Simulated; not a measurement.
**SnBr3F: a spread of methods and bases**

How do the results and run time of SnBr3F respond when the settings are drawn wide?

Method: the settings change from run to run; program: unnamed code, Gaussian basis.

## (1) The molecule

The geometry comes from an earlier relaxation with PBE0-D4 in a triple-zeta def2 set; it is a stationary point. Sn takes a core potential in def2 sets; no spin-orbit term is included.

5 atoms, charge 0, spin multiplicity 1.

Atoms are counted from 1 here; the program's logs count them from 0.

Bond lengths: F1–Sn2 1.898 Å, Sn2–Br3 2.433 Å, Sn2–Br4 2.433 Å, Sn2–Br5 2.433 Å. Angles: F1–Sn2–Br3 106.7°, F1–Sn2–Br4 106.7°, F1–Sn2–Br5 106.7°, Br3–Sn2–Br4 112.1°, Br3–Sn2–Br5 112.1°, Br4–Sn2–Br5 112.0°.

As a file:

| atom | x (Å) | y (Å) | z (Å) |
| --- | --- | --- | --- |
| F1 | -0.55976 | -0.10815 | 1.84292 |
| Sn2 | -0.00212 | -0.01673 | 0.03101 |
| Br3 | 1.96886 | -1.42981 | -0.16824 |
| Br4 | -1.85516 | -0.83831 | -1.31532 |
| Br5 | 0.49798 | 2.31930 | -0.43178 |

## (2) r2SCAN0/def2-mTZVP

This run has D3(BJ) with three-body dispersion.

in.yaml

```yaml
crystal:
  periodic: [false, false, false]
  atoms:
    - {symbol: F, position_ang: [-0.559761, -0.108147, 1.842921]}
    - {symbol: Sn, position_ang: [-0.002120, -0.016734, 0.031014]}
    - {symbol: Br, position_ang: [1.968856, -1.429808, -0.168236]}
    - {symbol: Br, position_ang: [-1.855155, -0.838311, -1.315316]}
    - {symbol: Br, position_ang: [0.497981, 2.319300, -0.431784]}
basis:
  gaussian: {orbitals: def2-mTZVP}
hamiltonian: {xc: {name: r2SCAN0}, dispersion: d3bjatm}
```

Launch:

```sh
$ dft run in.yaml --threads 4 --pin off --events-out ev --progress --plain --max-ram 11315MiB
```

What it wrote:

```text
Functional definition: r2SCAN0
  name "r2SCAN0"
  cite "Bursch, Neugebauer, Ehlert & Grimme, J. Chem. Phys. 156, 134105 (2022) doi:10.1063/5.0086040"
  cite "Furness, Kaplan, Ning, Perdew & Sun, J. Phys. Chem. Lett. 11, 8208 (2020) doi:10.1021/acs.jpclett.0c02405"
  cite "Furness, Kaplan, Ning, Perdew & Sun, J. Phys. Chem. Lett. 11, 9248 (2020) doi:10.1021/acs.jpclett.0c03077"
  parent r2scan
  parameter a = 0.25
  parameter k0 = 0.174
  parameter k1 = 0.065
  parameter a1 = 4.9479
  exchange = (1 - a)*r2scan_x(k0 = k0, k1 = k1, a1 = a1) + a*exact_x
  correlation = r2scan_c
1533 factors; integrals over basis functions are off by at most 4.2e-4 eV
mean field evaluation 1: about -218689.0037 eV, gradient 4.0e1 eV
mean field evaluation 2: about -218682.1626 eV, gradient 7.8e1 eV
mean field evaluation 4: about -218691.5765 eV, gradient 3.9e0 eV
mean field evaluation 8: about -218691.6426 eV, gradient 2.0e-1 eV
mean field evaluation 16: about -218691.6427 eV, gradient 5.2e-5 eV
mean field -218691.64269879 eV, -8036.7696346609 hartree, gradient 5.2e-5 eV, S^2 0.000000; 0 other end points of the search recorded, 0 dependent functions left out
reference -218691.64270776 eV, -8036.7696349905 hartree; 68, 68 occupied and 95, 95 virtual orbitals, 1533 factors
Total energy: -218691.71848300 eV, -8036.7724196794 hartree
```

Run time: 6.5 s. Hardware: 4 threads of Arm Neoverse V1, shared host; peak memory 0.62 GiB.

## (3) PBE/def2-mTZVPP

Options: density fitting with def2-universal-jkfit, the search for lower states set to light.

Changes to in.yaml since step 2:

```diff
@@ -9,3 +9,4 @@
 basis:
-  gaussian: {orbitals: def2-mTZVP}
-hamiltonian: {xc: {name: r2SCAN0}, dispersion: d3bjatm}
+  gaussian: {orbitals: def2-mTZVPP, fitting: {mean_field: def2-universal-jkfit}}
+hamiltonian: {xc: {name: PBE}}
+scf: {lower_state_search: light}
```

Same command.

What it wrote:

```text
Functional definition: PBE
  name "PBE"
  cite "Perdew, Burke & Ernzerhof, Phys. Rev. Lett. 77, 3865 (1996) doi:10.1103/PhysRevLett.77.3865"
  parent pbe
  parameter kappa = 0.804
  parameter beta = 0.06672455060314922
  exchange = pbe_x(kappa = kappa, mu = beta*pi^2/3)
  correlation = pbe_c(beta = beta)
1093 factors; integrals over basis functions are off by at most 1.6e0 eV
mean field evaluation 1: about -218655.7077 eV, gradient 4.6e1 eV
mean field evaluation 2: about -218615.2146 eV, gradient 1.6e2 eV
mean field evaluation 4: about -218658.4928 eV, gradient 1.3e1 eV
mean field evaluation 8: about -218658.8725 eV, gradient 2.9e-2 eV
mean field -218658.87945574 eV, -8035.5656076868 hartree, gradient 5.7e-5 eV, S^2 0.000000; 0 other end points of the search recorded, 0 dependent functions left out
reference -218658.87949740 eV, -8035.5656092176 hartree; 68, 68 occupied and 100, 100 virtual orbitals, 1093 factors
Total energy: -218658.87949740 eV, -8035.5656092176 hartree
```

It took 1.7 s on 4 threads of Arm Neoverse V1, shared host.

## (4) CAM-B3LYP/def2-mTZVPP

This run has multiplicity 3, D4 dispersion.

Changes to in.yaml since step 3:

```diff
@@ -9,4 +9,4 @@
 basis:
-  gaussian: {orbitals: def2-mTZVPP, fitting: {mean_field: def2-universal-jkfit}}
-hamiltonian: {xc: {name: PBE}}
-scf: {lower_state_search: light}
+  gaussian: {orbitals: def2-mTZVPP}
+magnetization: {spin_polarized: true, initial_magnetization: 2}
+hamiltonian: {xc: {name: CAM-B3LYP}, dispersion: d4}
```

The command is unchanged.

What it wrote:

```text
Functional definition: CAM-B3LYP
  name "CAM-B3LYP"
  cite "Yanai, Tew & Handy, Chem. Phys. Lett. 393, 51 (2004) doi:10.1016/j.cplett.2004.06.011"
  cite "Iikura, Tsuneda, Yanai & Hirao, J. Chem. Phys. 115, 3540 (2001) doi:10.1063/1.1383587"
  cite "Becke, Phys. Rev. A 38, 3098 (1988) doi:10.1103/PhysRevA.38.3098"
  cite "Lee, Yang & Parr, Phys. Rev. B 37, 785 (1988) doi:10.1103/PhysRevB.37.785"
  cite "Vosko, Wilk & Nusair, Can. J. Phys. 58, 1200 (1980) doi:10.1139/p80-159"
  parameter alpha = 0.19
  parameter beta = 0.46
  parameter omega = 0.33/bohr
  parameter ac = 0.81
  # Exact exchange under (alpha + beta erf(omega r))/r, Becke's under what is left of 1/r.
  exchange = (1 - alpha - beta)*b88_x + beta*b88_x_sr(omega) + alpha*exact_x + beta*exact_x_lr(omega)
  correlation = (1 - ac)*vwn5_c + ac*lyp_c
1596 factors; integrals over basis functions are off by at most 2.3e-4 eV
387 factors; integrals over basis functions are off by at most 4.0e-6 eV
mean field evaluation 1: about -218694.6738 eV, gradient 3.1e1 eV
mean field evaluation 2: about -218670.6845 eV, gradient 8.3e1 eV
mean field evaluation 4: about -218697.5707 eV, gradient 4.4e0 eV
mean field evaluation 8: about -218697.6939 eV, gradient 2.8e-1 eV
mean field evaluation 16: about -218697.6947 eV, gradient 2.3e-3 eV
mean field evaluation 32: about -218697.6947 eV, gradient 9.7e-5 eV
mean field evaluation 64: about -218697.6774 eV, gradient 3.7e-1 eV
mean field -218697.69468972 eV, -8036.9920412257 hartree, gradient 3.7e-6 eV, S^2 2.010412; 6 other end points of the search recorded, 0 dependent functions left out
reference -218697.69482450 eV, -8036.9920461786 hartree; 69, 67 occupied and 99, 101 virtual orbitals, 1596 factors
Total energy: -218697.91756685 eV, -8037.0002318090 hartree
```

Wall time 49 s (4 threads of Arm Neoverse V1, shared host); peak memory 1.4 GiB.

⟨S²⟩ 2.010.

## (5) CAM-B3LYP/def2-TZVP

This run has unrestricted orbitals, D3(BJ) dispersion, high accuracy.

Changes to in.yaml since step 4:

```diff
@@ -9,4 +9,5 @@
 basis:
-  gaussian: {orbitals: def2-mTZVPP}
-magnetization: {spin_polarized: true, initial_magnetization: 2}
-hamiltonian: {xc: {name: CAM-B3LYP}, dispersion: d4}
+  gaussian: {orbitals: def2-TZVP}
+magnetization: {spin_polarized: true, initial_magnetization: 0}
+hamiltonian: {xc: {name: CAM-B3LYP}, dispersion: d3bj}
+accuracy: high
```

The command is unchanged.

What it wrote:

```text
Functional definition: CAM-B3LYP
  name "CAM-B3LYP"
  cite "Yanai, Tew & Handy, Chem. Phys. Lett. 393, 51 (2004) doi:10.1016/j.cplett.2004.06.011"
  cite "Iikura, Tsuneda, Yanai & Hirao, J. Chem. Phys. 115, 3540 (2001) doi:10.1063/1.1383587"
  cite "Becke, Phys. Rev. A 38, 3098 (1988) doi:10.1103/PhysRevA.38.3098"
  cite "Lee, Yang & Parr, Phys. Rev. B 37, 785 (1988) doi:10.1103/PhysRevB.37.785"
  cite "Vosko, Wilk & Nusair, Can. J. Phys. 58, 1200 (1980) doi:10.1139/p80-159"
  parameter alpha = 0.19
  parameter beta = 0.46
  parameter omega = 0.33/bohr
  parameter ac = 0.81
  # Exact exchange under (alpha + beta erf(omega r))/r, Becke's under what is left of 1/r.
  exchange = (1 - alpha - beta)*b88_x + beta*b88_x_sr(omega) + alpha*exact_x + beta*exact_x_lr(omega)
  correlation = (1 - ac)*vwn5_c + ac*lyp_c
3465 factors; integrals over basis functions are off by at most 6.7e-8 eV
583 factors; integrals over basis functions are off by at most 1.4e-9 eV
mean field evaluation 1: about -218699.4894 eV, gradient 3.0e1 eV
mean field evaluation 2: about -218694.9419 eV, gradient 5.1e1 eV
mean field evaluation 4: about -218702.5291 eV, gradient 1.9e0 eV
mean field evaluation 8: about -218702.6379 eV, gradient 1.3e-1 eV
mean field evaluation 16: about -218702.6379 eV, gradient 3.8e-5 eV
mean field -218702.63794495 eV, -8037.1737025046 hartree, gradient 2.4e-8 eV, S^2 0.000000; 0 other end points of the search recorded, 0 dependent functions left out
reference -218702.63796444 eV, -8037.1737032209 hartree; 68, 68 occupied and 157, 157 virtual orbitals, 3465 factors
Total energy: -218702.86555908 eV, -8037.1820671696 hartree
```

Wall time 31 s (4 threads of Arm Neoverse V1, shared host); peak memory 2.7 GiB.

⟨S²⟩ 0.000.

## (6) B2GP-PLYP/def2-TZVPD

Options: atoms shaken by 0.15 Å.

in.yaml

```yaml
crystal:
  periodic: [false, false, false]
  atoms:
    - {symbol: F, position_ang: [-0.738162, -0.207638, 2.018422]}
    - {symbol: Sn, position_ang: [-0.038874, -0.102037, -0.005328]}
    - {symbol: Br, position_ang: [2.115779, -1.687911, -0.073196]}
    - {symbol: Br, position_ang: [-2.044265, -0.789123, -1.453267]}
    - {symbol: Br, position_ang: [0.409573, 2.523829, -0.278999]}
basis:
  gaussian: {orbitals: def2-TZVPD}
hamiltonian: {xc: {name: B2GP-PLYP}}
output: {forces: true}
```

Same command.

What it wrote:

```text
Functional definition: B2GP-PLYP
  name "B2GP-PLYP"
  cite "Karton, Tarnopolsky, Lamère, Schatz & Martin, J. Phys. Chem. A 112, 12868 (2008) doi:10.1021/jp801805p"
  cite "Becke, Phys. Rev. A 38, 3098 (1988) doi:10.1103/PhysRevA.38.3098"
  cite "Lee, Yang & Parr, Phys. Rev. B 37, 785 (1988) doi:10.1103/PhysRevB.37.785"
  parameter a = 0.65
  parameter c = 0.36
  exchange = (1 - a)*b88_x + a*exact_x
  correlation = (1 - c)*lyp_c + c*(mp2_os + mp2_ss)
1845 factors; integrals over basis functions are off by at most 1.1e-3 eV
mean field evaluation 1: about -218621.8218 eV, gradient 4.2e1 eV
mean field evaluation 2: about -218621.8690 eV, gradient 4.2e1 eV
mean field evaluation 4: about -218625.4828 eV, gradient 3.9e0 eV
mean field evaluation 8: about -218625.5386 eV, gradient 3.8e-1 eV
mean field evaluation 16: about -218625.5393 eV, gradient 4.1e-4 eV
mean field -218625.53934440 eV, -8034.3403811937 hartree, gradient 1.5e-6 eV, S^2 0.000000; 0 other end points of the search recorded, 0 dependent functions left out
32 core orbitals not correlated: weight in the atoms' cores, before any rotation towards them, 1.000 or more for the frozen orbitals, at most 0.000 for the correlated occupied ones
reference -218625.53949904 eV, -8034.3403868767 hartree; 36, 36 occupied and 199, 199 virtual orbitals, 1845 factors
second order -43.09187611 eV of doubles, -0.00000000 eV of singles
the calculation of the forces begins
Total energy: -218641.05257444 eV, -8034.9104818825 hartree
Atom 0 at    -0.738162    -0.207638     2.018422 Å, force     1.106871     0.087307    -3.158394 eV/Å
Atom 1 at    -0.038874    -0.102037    -0.005328 Å, force    -0.372540     0.388444     2.213692 eV/Å
Atom 2 at     2.115779    -1.687911    -0.073196 Å, force    -1.740159     1.294024    -0.015982 eV/Å
Atom 3 at    -2.044265    -0.789123    -1.453267 Å, force     1.255428     0.329559     0.813563 eV/Å
Atom 4 at     0.409573     2.523829    -0.278999 Å, force    -0.249599    -2.099333     0.147122 eV/Å
Dipole moment:     0.126521    -0.061699    -0.515813 e Å
```

Run time: 41 s. Hardware: 4 threads of Arm Neoverse V1, shared host; peak memory 1.2 GiB.

Largest force 3.348 eV/Å, dipole 2.57 D.

## (7) HSE06/def2-TZVP

This run has charge +1, multiplicity 2, coordinates scaled by 1.05, a point charge of -1.00 e beside it, the search for lower states set to off.

in.yaml

```yaml
crystal:
  periodic: [false, false, false]
  atoms:
    - {symbol: F, position_ang: [-0.587749, -0.113554, 1.935067]}
    - {symbol: Sn, position_ang: [-0.002226, -0.017571, 0.032565]}
    - {symbol: Br, position_ang: [2.067298, -1.501298, -0.176648]}
    - {symbol: Br, position_ang: [-1.947913, -0.880226, -1.381081]}
    - {symbol: Br, position_ang: [0.522881, 2.435265, -0.453373]}
basis:
  gaussian: {orbitals: def2-TZVP, point_charges: [{charge: -1.00, position_ang: [4.887, 0.606, -0.107]}]}
total_charge: 1
magnetization: {spin_polarized: true, initial_magnetization: 1}
hamiltonian: {xc: {name: HSE06}}
scf: {lower_state_search: off}
```

The command is unchanged.

What it wrote:

```text
Functional definition: HSE06
  name "HSE06"
  cite "Heyd, Scuseria & Ernzerhof, J. Chem. Phys. 118, 8207 (2003) doi:10.1063/1.1564060"
  cite "Krukau, Vydrov, Izmaylov & Scuseria, J. Chem. Phys. 125, 224106 (2006) doi:10.1063/1.2404663"
  cite "Heyd & Scuseria, J. Chem. Phys. 120, 7274 (2004) doi:10.1063/1.1668634"
  cite "Ernzerhof & Perdew, J. Chem. Phys. 109, 3313 (1998) doi:10.1063/1.476928"
  cite "Perdew, Burke & Ernzerhof, Phys. Rev. Lett. 77, 3865 (1996) doi:10.1103/PhysRevLett.77.3865"
  parent pbe
  parameter a = 0.25
  parameter omega = 0.11/bohr
  # The whole range is PBE's own exchange, as in plane waves. The composition of these papers is wPBEh.
  exchange = pbe_x - a*pbe_x_sr(omega) + a*exact_x_sr(omega)
  correlation = pbe_c
these checks for a lower state are left out or cut short: stability, starts, cluster_reference, orbital_swaps, neighbouring_geometries, increment
1657 factors; integrals over basis functions are off by at most 1.1e-3 eV
81 factors; integrals over basis functions are off by at most 1.2e-6 eV
mean field evaluation 1: about -218649.7615 eV, gradient 5.0e1 eV
mean field evaluation 2: about -218440.1225 eV, gradient 1.8e2 eV
mean field evaluation 4: about -218651.8267 eV, gradient 3.3e1 eV
mean field evaluation 8: about -218659.2200 eV, gradient 1.6e0 eV
mean field evaluation 16: about -218659.3329 eV, gradient 7.3e-2 eV
mean field evaluation 32: about -218659.3333 eV, gradient 2.3e-3 eV
mean field -218659.33326218 eV, -8035.5822847658 hartree, gradient 5.4e-6 eV, S^2 0.755960; 0 other end points of the search recorded, 0 dependent functions left out
reference -218659.33330342 eV, -8035.5822862815 hartree; 68, 67 occupied and 157, 158 virtual orbitals, 1657 factors
Total energy: -218659.33330342 eV, -8035.5822862815 hartree
Checks for a lower state left out: stability, starts, cluster_reference, orbital_swaps, neighbouring_geometries, increment
```

It took 15 s on 4 threads of Arm Neoverse V1, shared host; peak memory 0.91 GiB.

⟨S²⟩ 0.756.

## (8) wB97X-V/x2c-TZVPPall

This run has a grid of angular degree 23.

in.yaml

```yaml
crystal:
  periodic: [false, false, false]
  atoms:
    - {symbol: F, position_ang: [-0.559761, -0.108147, 1.842921]}
    - {symbol: Sn, position_ang: [-0.002120, -0.016734, 0.031014]}
    - {symbol: Br, position_ang: [1.968856, -1.429808, -0.168236]}
    - {symbol: Br, position_ang: [-1.855155, -0.838311, -1.315316]}
    - {symbol: Br, position_ang: [0.497981, 2.319300, -0.431784]}
basis:
  gaussian: {orbitals: x2c-TZVPPall, final_grid: {core_spheres: 8, valence_spheres: 7, degree: 23}}
hamiltonian: {xc: {name: wB97X-V}}
output: {forces: true}
```

Launched as before.

What it wrote:

```text
Functional definition: wB97X-V
  name "wB97X-V"
  cite "Mardirossian & Head-Gordon, Phys. Chem. Chem. Phys. 16, 9904 (2014) doi:10.1039/C3CP54374A"
  cite "Becke, J. Chem. Phys. 107, 8554 (1997) doi:10.1063/1.475007"
  cite "Vydrov & Van Voorhis, J. Chem. Phys. 133, 244103 (2010) doi:10.1063/1.3521275"
  parameter omega = 0.3/bohr
  parameter cx = 0.167
  parameter cx1 = 0.603
  parameter cx2 = 1.194
  parameter css0 = 0.556
  parameter css1 = -0.257
  parameter cos0 = 1.219
  parameter cos1 = -1.850
  parameter b = 6.0
  parameter c = 0.01
  exchange = spin_sum(e_x_unif_sr(omega)*poly(b97_u_x, 1 - cx, cx1, cx2)) + cx*exact_x_sr(omega) + exact_x_lr(omega)
  correlation = spin_sum(e_c_pw_same_spin*poly(b97_u_same, css0, css1))
      + integral(e_c_pw_opposite_spin*poly(b97_u_opposite, cos0, cos1)) + vv10(b, c)
1753 factors; integrals over basis functions are off by at most 1.1e-3 eV
257 factors; integrals over basis functions are off by at most 4.5e-5 eV
mean field evaluation 1: about -383532.1245 eV, gradient 4.2e1 eV
mean field evaluation 2: about -383530.6645 eV, gradient 5.7e1 eV
mean field evaluation 4: about -383535.2324 eV, gradient 1.9e0 eV
mean field evaluation 8: about -383535.2785 eV, gradient 1.6e-1 eV
mean field evaluation 16: about -383535.2786 eV, gradient 9.1e-5 eV
mean field -383535.27860728 eV, -14094.6615192687 hartree, gradient 7.5e-6 eV, S^2 0.000000; 0 other end points of the search recorded, 0 dependent functions left out
the calculation of the forces begins
reference -383535.27860597 eV, -14094.6615192203 hartree; 82, 82 occupied and 153, 153 virtual orbitals, 1753 factors
Total energy: -383535.27860597 eV, -14094.6615192203 hartree
Relativity: scalar
Atom 0 at    -0.559761    -0.108147     1.842921 Å, force    -0.012142    -0.001856     0.038941 eV/Å
Atom 1 at    -0.002120    -0.016734     0.031014 Å, force     0.051315     0.008245    -0.166038 eV/Å
Atom 2 at     1.968856    -1.429808    -0.168236 Å, force    -0.138387     0.100643     0.008885 eV/Å
Atom 3 at    -1.855155    -0.838311    -1.315316 Å, force     0.133554     0.059137     0.090627 eV/Å
Atom 4 at     0.497981     2.319300    -0.431784 Å, force    -0.034341    -0.166170     0.027585 eV/Å
Dipole moment:     0.089071     0.014568    -0.289305 e Å
```

Wall time 15 s (4 threads of Arm Neoverse V1, shared host); peak memory 1.1 GiB.

Largest force 0.174 eV/Å, dipole 1.46 D.

## (9) The runs in one table

| level | charge | multiplicity | geometry | functions | energy (eV) | time |
| --- | --- | --- | --- | --- | --- | --- |
| r2SCAN0/def2-mTZVP | 0 | 1 | relaxed | 163 | -218691.718 | 6.5 s |
| PBE/def2-mTZVPP | 0 | 1 | relaxed | 168 | -218658.879 | 1.7 s |
| CAM-B3LYP/def2-mTZVPP | 0 | 3 | relaxed | 168 | -218697.918 | 49 s |
| CAM-B3LYP/def2-TZVP | 0 | 1 | relaxed | 225 | -218702.866 | 31 s |
| B2GP-PLYP/def2-TZVPD | 0 | 1 | shaken | 267 | -218641.053 | 41 s |
| HSE06/def2-TZVP | 1 | 2 | scaled, point charge | 225 | -218659.333 | 15 s |
| wB97X-V/x2c-TZVPPall | 0 | 1 | relaxed | 235 | -383535.279 | 15 s |

## (10) Summary of results

| quantity | value |
| --- | --- |
| runs | 7 |
| quickest | PBE/def2-mTZVPP, 1.7 s |
| slowest | CAM-B3LYP/def2-mTZVPP, 49 s |
| spread of total energies, same state and geometry | 164876.4 eV |

CAM-B3LYP/def2-mTZVPP took 29 times as long as PBE/def2-mTZVPP. The jobs differ in tasks and options as well as level. The totals spread over 164876 eV; they can't be compared across methods or bases. Some of these runs are scalar-relativistic and others not, which shifts the totals of all-electron atoms past neon by several eV an atom and more; core potentials, where a basis has them, take the core out of the total altogether. At the PBE0-D4/def2-TZVP geometry and in the same state, the sound runs without point charges leave forces up to 0.17 eV/Å (wB97X-V/x2c-TZVPPall), against 3.3 eV/Å where the atoms were moved.
